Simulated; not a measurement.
# C (Fd-3m): an equation of state far from equilibrium

How does C (Fd-3m) respond to strong compression and slight expansion? The run doesn't test whether this is the element's stable form.

Program: an electronic-structure code. Level of theory: DFT r²SCAN, scalar-relativistic, plane waves, PAW. These are calculated values, not measurements.

## Step 1: The starting structure

The structure is cubic, space group Fd-3m (No. 227). Conventional cell: a = 3.560 Å, b = 3.560 Å, c = 3.560 Å, α = 90.00°, β = 90.00°, γ = 90.00°. Around C (site symmetry -43m) lie 4 C at 1.54 Å.

Structure file:

```cif
data_structure
_symmetry_space_group_name_H-M 'P 1'
_symmetry_Int_Tables_number 1
_cell_length_a 2.5174
_cell_length_b 2.5174
_cell_length_c 2.5174
_cell_angle_alpha 60.000
_cell_angle_beta 60.000
_cell_angle_gamma 60.000
_cell_volume 11.28
loop_
_atom_site_label
_atom_site_type_symbol
_atom_site_fract_x
_atom_site_fract_y
_atom_site_fract_z
_atom_site_occupancy
C1 C 0.00000 0.00000 0.00000 1
C2 C 0.25000 0.25000 0.25000 1
```

This cell comes from an earlier session at r²SCAN: 5.641 Å³/atom at 0.04 GPa, on a 12×12×12 mesh.

## Step 2: Volume × 0.96

Contents of input.yaml:

```yaml
crystal:
  lattice:
    - [0.0, 1.7560435139, 1.7560435139]
    - [1.7560435139, 0.0, 1.7560435139]
    - [1.7560435139, 1.7560435139, 0.0]
  atoms:
    - { symbol: C, position: [0.0, 0.0, 0.0] }
    - { symbol: C, position: [0.25, 0.25, 0.25] }
basis:
  ecutwfc: 500
  ecutrho_ratio: 4
kpoints:
  mp_grid: { grid: [12, 12, 12] }
hamiltonian:
  xc: r2scan
scf:
  occupations: { method: gaussian, width: 0.05 }
output:
  forces: true
  stress: true
  eigenvalues: true
```

On the command line:

```bash
> dft run input.yaml --threads 1 --pin off --max-ram 2560MiB --backend cpu --events-out ev --progress --plain --runs-dir out
```

Further steps of the session: Volume × 1.04; Volume × 0.92; Volume × 0.88; Volume × 0.84; Volume × 0.8.

Before running it: what results should come out? Wanted: range of pressure; V0; B0; B0′.

As calculated:

```
         quantity               value
range of pressure  -16.4 to 150.1 GPa
         V0 (fit)        5.64 Å³/atom
         B0 (fit)             451 GPa
        B0′ (fit)                3.61
```

What this shows: A third-order Birch-Murnaghan fit follows the points with an rms miss of 0.01 meV/atom. Symmetry fixes shape and sites, so only the volume changes. Against the measured bulk modulus of C, 442 GPa (quoted in “Equation of state of cubic boron nitride at high pressures and temperatures”, 2007, arxiv:cond-mat/0702656), the calculated 451 GPa is off by +2.1 %. 3 values of this kind are on record (442 to 444.8 GPa); this one was drawn at random among those near their median, those with a stated uncertainty first. The fit spans a wide range and has no temperature. Other structures may be lower in enthalpy at these pressures.

**Sources of the measured values.**

From “Equation of state of cubic boron nitride at high pressures and temperatures”, 2007, arxiv:cond-mat/0702656, for a bulk crystal of C: bulk modulus 442 ± 5 GPa.

Cost: 7 of the runs behind this (r2SCAN single point; inputs of 2 atoms) needed 0.9 to 1.1 s of wall time each (median 0.95 s), on one thread of Intel Xeon Platinum 8559C (Emerald Rapids). The hosts were shared with other jobs. The program was a development build.
